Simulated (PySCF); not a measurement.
**trimethylborane (C₃H₉B): NMR shifts and spin-spin couplings**

Aim: predict the NMR shifts and spin-spin couplings of trimethylborane (C₃H₉B) (`CB(C)C`).

Programs: PySCF 2.14.0, with density-fitted response routines of our own. Each step states its level of theory. These are calculated values for one molecule in the gas phase, unless marked as measured. Atoms are numbered from 0 throughout.

**Measured values to compare with.**

B. Wrackmeyer, Z. Naturforsch. B 2015 reports, for a solution: ¹¹B shift of B1 in CDCl3 against BF3.OEt2 86 ppm.

How close the calculation comes is told below.

## 1. The molecule as given

13 atoms, charge 0, multiplicity 1; geometry from: GFN2-xTB.

Bonds of the start (Å): C0–B1 1.58, B1–C2 1.58, B1–C3 1.58, C0–H4 1.09, C0–H5 1.09, C0–H6 1.09, C2–H7 1.09, C2–H8 1.09, C2–H9 1.09, C3–H10 1.09, C3–H11 1.09, C3–H12 1.09.

## 2. Nuclear shieldings: PBE0/pcSseg-1

Job settings and geometry (Å):

```
{"job": {"kind": "nmr", "xc": "PBE0", "basis": "pcSseg-1"}, "charge": 0, "multiplicity": 1}
C     -0.472886     1.506657    -0.049720
B      0.009087     0.004569    -0.020197
C      1.543495    -0.345350     0.081143
C     -1.059557    -1.156150    -0.056618
H     -0.889493     1.767540     0.923871
H      0.315224     2.225045    -0.261631
H     -1.276181     1.666365    -0.766841
H      1.830442    -0.319047     1.133600
H      2.187357     0.369465    -0.426564
H      1.788698    -1.341200    -0.281236
H     -2.046809    -0.854483     0.286418
H     -1.177732    -1.488227    -1.089298
H     -0.756032    -2.034698     0.509344
```

With the program's defaults for keys left out, this is: GIAO PBE0/pcSseg-1 NMR shielding, non-relativistic, gas phase.

What it wrote:

```text
coarse grid: 9928 points
cycle   1  E = -144.3052761516  dE =  7.797e-02  |g| = 5.023e-01  |ddm| = 2.866e+00
cycle   2  E = -144.2964684329  dE =  8.808e-03  |g| = 5.352e-01  |ddm| = 8.773e-01
cycle   3  E = -144.3726984266  dE = -7.623e-02  |g| = 1.221e-02  |ddm| = 4.736e-01
cycle   4  E = -144.3727262661  dE = -2.784e-05  |g| = 8.752e-03  |ddm| = 2.302e-02
cycle   5  E = -144.3727481676  dE = -2.190e-05  |g| = 3.697e-04  |ddm| = 8.660e-03
cycle   6  E = -144.3727482105  dE = -4.287e-08  |g| = 1.127e-04  |ddm| = 5.169e-04
final grid: 93184 points
cycle   7  E = -144.3930975417  dE = -2.549e-05  |g| = 7.745e-03  |ddm| = 1.914e-02
cycle   8  E = -144.3930950894  dE =  2.452e-06  |g| = 8.371e-03  |ddm| = 1.246e-02
cycle   9  E = -144.3931129748  dE = -1.789e-05  |g| = 9.457e-05  |ddm| = 6.569e-03
cycle  10  E = -144.3931129761  dE = -1.288e-09  |g| = 6.855e-05  |ddm| = 1.570e-04
cycle  11  E = -144.3931129774  dE = -1.354e-09  |g| = 3.425e-06  |ddm| = 7.239e-05
cycle  12  E = -144.3931129774  dE = -2.558e-12  |g| = 1.026e-06  |ddm| = 4.221e-06
converged SCF energy = -144.3931129774

GIAO shielding tensors (ppm)
atom      isotropic    diamagn.    paramagn.     s11        s22        s33       span
  0 C      170.752     252.516     -81.763    151.751    172.995    187.510     35.759
  1 B       10.217     187.211    -176.994    -47.033    -44.014    121.698    168.731
  2 C      170.025     252.527     -82.502    152.189    170.481    187.405     35.216
  3 C      171.057     252.617     -81.560    152.361    173.166    187.643     35.282
  4 H       31.054      30.499       0.555     27.426     29.341     36.396      8.970
  5 H       30.691      31.325      -0.633     26.903     29.741     35.430      8.527
  6 H       30.668      30.874      -0.205     26.943     29.720     35.342      8.399
  7 H       31.046      30.385       0.661     27.565     29.246     36.327      8.762
  8 H       30.650      31.066      -0.416     26.799     29.606     35.545      8.746
  9 H       30.631      31.173      -0.542     26.918     29.847     35.127      8.209
 10 H       30.743      31.279      -0.536     27.016     29.892     35.322      8.306
 11 H       31.139      30.379       0.760     27.436     29.376     36.605      9.169
 12 H       30.724      31.147      -0.423     27.019     29.758     35.394      8.375
```

It took 7.5 s on 1 thread, shared host.

Shifts follow as δ = σ(reference) − σ, with reference shieldings (ppm) from runs at the same level and on the same kind of geometry: ¹H TMS 31.72, ¹³C TMS 186.9, ¹¹B BF3·OEt2 100.1. The references are single molecules in the gas phase. Atoms listed in one row are averaged.

```
                        atoms                              environment  σ (ppm)  δ (ppm)  δ scaled to CDCl3  measured
                   C0, C2, C3                methyl carbon bonded to B    170.6     16.3               14.0         –
H4, H5, H6, H7, H8 and 4 more  hydrogen on a methyl carbon bonded to B    30.82     0.90               0.95         –
                           B1                      boron bonded to 3 C     10.2     89.9                  –      86.0
```

The scaled column applies a straight-line fit of computed shieldings to shifts measured in CDCl3 (root-mean-square error 0.16 ppm for H, 1.9 ppm for C).

Measured values: solution, CDCl3; B. Wrackmeyer, Z. Naturforsch. B 2015, against BF3.OEt2.

The run also stored atomic charges by several schemes (e):

```
     atoms  Mulliken    IAO  Hirshfeld  ESP fit
C0, C2, C3     -0.50  -0.58      -0.20    -0.77
        B1      0.38   0.36       0.22     0.86
```

Mayer bond orders: C0–B1 1.05, B1–C2 1.05, B1–C3 1.05.

## 3. Indirect couplings: B3LYP/pcJ-1

Same as in step 2 but for these lines:

```diff
@@ -1,2 +1,2 @@
-{"job": {"kind": "nmr", "xc": "PBE0", "basis": "pcSseg-1"}, "charge": 0, "multiplicity": 1}
+{"job": {"kind": "j", "xc": "B3LYP", "basis": "pcJ-1"}, "charge": 0, "multiplicity": 1}
 C     -0.472886     1.506657    -0.049720
```

Method: B3LYP/pcJ-1 indirect spin-spin coupling, non-relativistic, gas phase.

What it wrote:

```text
coarse grid: 9928 points
cycle   1  E = -144.5119227708  dE =  3.332e-02  |g| = 5.829e-01  |ddm| = 2.574e+00
cycle   2  E = -144.4784582265  dE =  3.346e-02  |g| = 6.784e-01  |ddm| = 1.027e+00
cycle   3  E = -144.6002258115  dE = -1.218e-01  |g| = 1.777e-02  |ddm| = 5.925e-01
cycle   4  E = -144.6002731249  dE = -4.731e-05  |g| = 1.328e-02  |ddm| = 3.246e-02
cycle   5  E = -144.6003229446  dE = -4.982e-05  |g| = 4.785e-04  |ddm| = 1.277e-02
cycle   6  E = -144.6003230070  dE = -6.237e-08  |g| = 1.563e-04  |ddm| = 6.201e-04
final grid: 93184 points
cycle   7  E = -144.6287108216  dE = -7.768e-05  |g| = 7.052e-03  |ddm| = 1.749e-02
cycle   8  E = -144.6287068189  dE =  4.003e-06  |g| = 8.056e-03  |ddm| = 9.997e-03
cycle   9  E = -144.6287225978  dE = -1.578e-05  |g| = 2.448e-04  |ddm| = 5.671e-03
cycle  10  E = -144.6287226058  dE = -7.944e-09  |g| = 1.465e-04  |ddm| = 3.600e-04
cycle  11  E = -144.6287226120  dE = -6.282e-09  |g| = 9.999e-06  |ddm| = 1.533e-04
cycle  12  E = -144.6287226121  dE = -2.365e-11  |g| = 1.815e-06  |ddm| = 9.864e-06
converged SCF energy = -144.6287226121

Indirect spin-spin couplings (Hz)
  i      j    bonds     total        FC       PSO       DSO        SD
  0 C    1 B    1     49.998    51.522    -2.095     0.183     0.389
  0 C    2 C    2      6.130     6.409    -0.267    -0.012         -
  0 C    3 C    2      5.920     6.161    -0.231    -0.010         -
  0 C    4 H    1    116.105   113.598     1.970     0.537         -
  0 C    5 H    1    126.638   124.454     1.664     0.520         -
  0 C    6 H    1    122.075   119.743     1.803     0.529         -
  0 C    7 H    3     -0.718    -0.652     0.070    -0.137         -
  0 C    8 H    3      3.246     3.333    -0.082    -0.004         -
  0 C    9 H    3      6.919     6.985     0.297    -0.363         -
  0 C   10 H    3      3.694     3.735    -0.065     0.024         -
  0 C   11 H    3     -0.527    -0.477     0.134    -0.184         -
  0 C   12 H    3      5.755     5.806     0.298    -0.349         -
  1 B    2 C    1     49.940    51.508    -2.129     0.183     0.379
  1 B    3 C    1     49.827    51.367    -2.110     0.183     0.387
  1 B    4 H    2     -3.906    -4.045     0.110    -0.196     0.226
  1 B    5 H    2     -5.125    -4.620    -0.247    -0.307     0.049
  1 B    6 H    2     -4.352    -4.106    -0.089    -0.263     0.106
  1 B    7 H    2     -3.917    -4.149     0.147    -0.177     0.262
  1 B    8 H    2     -4.596    -4.213    -0.165    -0.291     0.073
  1 B    9 H    2     -4.897    -4.446    -0.214    -0.295     0.059
  1 B   10 H    2     -4.859    -4.400    -0.217    -0.297     0.056
  1 B   11 H    2     -3.929    -4.146     0.147    -0.184     0.254
  1 B   12 H    2     -4.566    -4.192    -0.164    -0.283     0.073
  2 C    3 C    2      6.010     6.254    -0.233    -0.011         -
  2 C    4 H    3      0.255     0.308     0.165    -0.218         -
  2 C    5 H    3      4.365     4.433    -0.090     0.022         -
  2 C    6 H    3      3.961     4.027     0.262    -0.328         -
  2 C    7 H    1    114.615   112.065     2.011     0.539         -
  2 C    8 H    1    125.091   122.855     1.714     0.523         -
  2 C    9 H    1    125.197   122.971     1.703     0.524         -
  2 C   10 H    3      7.208     7.263     0.309    -0.363         -
  2 C   11 H    3     -0.674    -0.609     0.080    -0.145         -
  2 C   12 H    3      3.029     3.087    -0.068     0.010         -
  3 C    4 H    3     -0.237    -0.173     0.037    -0.102         -
  3 C    5 H    3      8.062     8.117     0.320    -0.375         -
  3 C    6 H    3      2.093     2.153    -0.051    -0.009         -
  3 C    7 H    3     -0.586    -0.528     0.119    -0.177         -
  3 C    8 H    3      5.976     6.029     0.297    -0.351         -
  3 C    9 H    3      3.715     3.768    -0.075     0.022         -
  3 C   10 H    1    125.177   122.952     1.701     0.524         -
  3 C   11 H    1    115.475   112.940     1.997     0.539         -
  3 C   12 H    1    124.184   121.921     1.737     0.526         -
  4 H    5 H    2    -15.951   -16.115     2.887    -2.723         -
  4 H    6 H    2    -20.076   -20.264     2.790    -2.602         -
  4 H    7 H    4      4.278     4.349     0.174    -0.245         -
  4 H    8 H    4      1.736     1.832     0.974    -1.070         -
  4 H    9 H    4     -1.199    -1.091     1.431    -1.538         -
  4 H   10 H    4      0.179     0.207    -0.446     0.418         -
  4 H   11 H    4      4.226     4.329     1.284    -1.387         -
  4 H   12 H    4      0.918     1.012     0.881    -0.975         -
  5 H    6 H    2    -11.423   -11.562     2.964    -2.826         -
  5 H    7 H    4      0.223     0.298     0.331    -0.406         -
  5 H   10 H    4      0.707     0.788     1.408    -1.488         -
  5 H   11 H    4      0.429     0.532     1.148    -1.251         -
  5 H   12 H    4      0.444     0.550     1.450    -1.556         -
  6 H    7 H    4      0.908     1.015     1.472    -1.579         -
  6 H    8 H    4     -0.362    -0.271     0.910    -1.001         -
  6 H    9 H    4      3.433     3.542     1.236    -1.345         -
  6 H   10 H    4      0.173     0.197    -0.537     0.513         -
  6 H   11 H    4      1.099     1.150    -0.065     0.014         -
  6 H   12 H    4      1.557     1.648     1.412    -1.503         -
  7 H    8 H    2    -18.943   -19.123     2.824    -2.644         -
  7 H    9 H    2    -18.130   -18.301     2.841    -2.670         -
  7 H   10 H    4      1.335     1.435     1.024    -1.124         -
  7 H   11 H    4      4.244     4.349     1.359    -1.465         -
  7 H   12 H    4      0.397     0.451    -0.028    -0.026         -
  8 H    9 H    2    -10.255   -10.393     2.983    -2.845         -
  8 H   10 H    4     -0.308    -0.201     1.470    -1.577         -
  8 H   11 H    4      1.453     1.552     0.905    -1.004         -
  8 H   12 H    4      1.342     1.431     1.383    -1.472         -
  9 H   10 H    4      0.972     1.055     1.389    -1.473         -
 10 H   11 H    2    -17.792   -17.966     2.846    -2.671         -
 10 H   12 H    2    -10.369   -10.507     2.976    -2.838         -
 11 H   12 H    2    -19.112   -19.295     2.812    -2.629         -
```

It took 19 s on 1 thread, shared host.

Couplings of 1 Hz or more, nine at most for each number of bonds, with means over like pairs (isotopes 11B, 13C, 1H):

```
 pair  bonds  J (Hz)  Fermi contact (Hz)  measured size
C0–H4      1   121.6               119.3              –
C0–B1      1    49.9                51.5           52.0
H4–H5      2   -15.8               -15.9              –
C0–C2      2     6.0                 6.3              –
B1–H4      2    -4.5                -4.3              –
C0–H7      3     3.1                 3.1              –
H4–H7      4     1.0                 1.1              –
```

Measured values: solution, CDCl3; Z. Naturforsch. B 2015 (znb-2015-0040), 1J(13C,11B) in organoboranes and borates.

The spin-dipole term was solved for some atoms only; pairs without it lack that part.

Quadrupole couplings from the field gradients of the same density:

```
atom  isotope  eQq/h (MHz)     η
  B1      11B        5.516  0.00
```

Shifts (PBE0/pcSseg-1, unscaled) and these couplings together give the proton spectrum at 500 MHz below. Couplings to quadrupolar nuclei are left out.

¹H NMR δ 0.90 (s, 9H).

## 4. What came out

| quantity | value |
| --- | --- |
| ¹³C shifts against TMS (PBE0/pcSseg-1, means over atoms taken as alike) | 16.3 ppm |
| ¹H shifts against TMS (PBE0/pcSseg-1, means over atoms taken as alike) | 0.90 ppm |
| ¹¹B shifts against BF3·OEt2 (PBE0/pcSseg-1) | 89.9 ppm |
| measured, and computed on the same scale | B1 δ 86.0, 89.9 ppm |
| largest coupling of the table (B3LYP/pcJ-1) | ¹J(C,H) C0–H4, 121.6 Hz |

**Reading.** At PBE0/pcSseg-1: The widest tensor belongs to B1: span 169 ppm, with a paramagnetic part of -177 ppm. The one measured ¹¹B shift is missed by +3.9 ppm (computed less measured, unscaled). Vibration, temperature and solvent are missing from the calculation, and it holds one conformer, so part of the miss against the measured shifts is not the functional's. In the run at B3LYP/pcJ-1, the largest coupling of the table is C0–H4 (mean over like pairs), 121.6 Hz, of which the Fermi-contact term gives 119.3 Hz. The one measured coupling, C0–B1, differs from the computed size by 2.1 Hz; vibrational averaging and surroundings are not included.
